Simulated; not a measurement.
Program: an electronic-structure code.

Input:

```yaml
accuracy: low
crystal:
  lattice:
    - [0.0, 0.0, -11.2064]
    - [-4.48908, 4.48908, 0.0]
    - [4.48908, 4.48908, -11.2064]
  atoms:
    - { symbol: Sr, position: [0.49663659, 0.5146174, -0.00666052] }
    - { symbol: Al, position: [0.01978664, 0.73637564, 0.22875177] }
    - { symbol: Al, position: [-0.02103737, 0.28024031, 0.2589069] }
    - { symbol: Al, position: [0.16212666, 0.46077394, -0.03613046] }
    - { symbol: Al, position: [0.91978898, 0.50453339, -0.03208075] }
    - { symbol: Sr, position: [0.53127512, 0.48304346, 0.47852867] }
    - { symbol: Al, position: [-0.02036809, 0.71449444, 0.74326531] }
    - { symbol: Al, position: [-0.03430921, 0.25867916, 0.78279315] }
    - { symbol: Al, position: [0.10265366, 0.43597808, 0.49876952] }
    - { symbol: Al, position: [0.87305624, 0.51596271, 0.50373967] }
    - { symbol: Sr, position: [-0.01883905, 0.00926106, 0.00564429] }
    - { symbol: Al, position: [0.5261871, 0.29261952, 0.22773407] }
    - { symbol: Al, position: [0.46667607, 0.70637795, 0.30200996] }
    - { symbol: Al, position: [0.59793567, 0.02104358, 0.01435307] }
    - { symbol: Al, position: [0.34087537, 0.04416843, 0.03373225] }
    - { symbol: Sr, position: [-0.04495201, -0.02578484, 0.53316731] }
    - { symbol: Al, position: [0.53244023, 0.22199365, 0.73406944] }
    - { symbol: Al, position: [0.49987052, 0.76414971, 0.73968859] }
    - { symbol: Al, position: [0.61136622, -0.00788946, 0.49941391] }
    - { symbol: Al, position: [0.36638697, 0.00558614, 0.5006589] }
    - { symbol: F, position: [0.36555814, 0.83444425, 0.24753693] }
basis:
  ecutwfc: 420.0
kpoints:
  mp_grid: { grid: [2, 2, 2] }
hamiltonian:
  xc: lda
scf:
  occupations: { method: fermi_dirac, width: 0.05 }
  lower_state_search: "off"
  max_iter: 97
md:
  timestep: 2
  n_steps: 25
  ensemble: nvt_langevin
  temperature: 840.0
  initial_velocities: maxwell_boltzmann
  seed: 399742
  friction: 0.05
  pressure: 1.0
```

Run as:

```bash
$ dft run input.yaml --threads 1 --pin off --max-ram 3072MiB --backend cpu --events-out ev --progress --plain --runs-dir out
```

Question: What does the program answer?

Answer: The input was rejected before any iteration.

```
Error: invalid value for `md.pressure`: only applies to ensemble: npt_langevin — drop it or switch ensemble
```

The LDA dynamics run behind this (21 atoms in its input) lasted 0.03 s of wall time on one thread of Arm Neoverse V1. The host was shared, and the program was a development build.
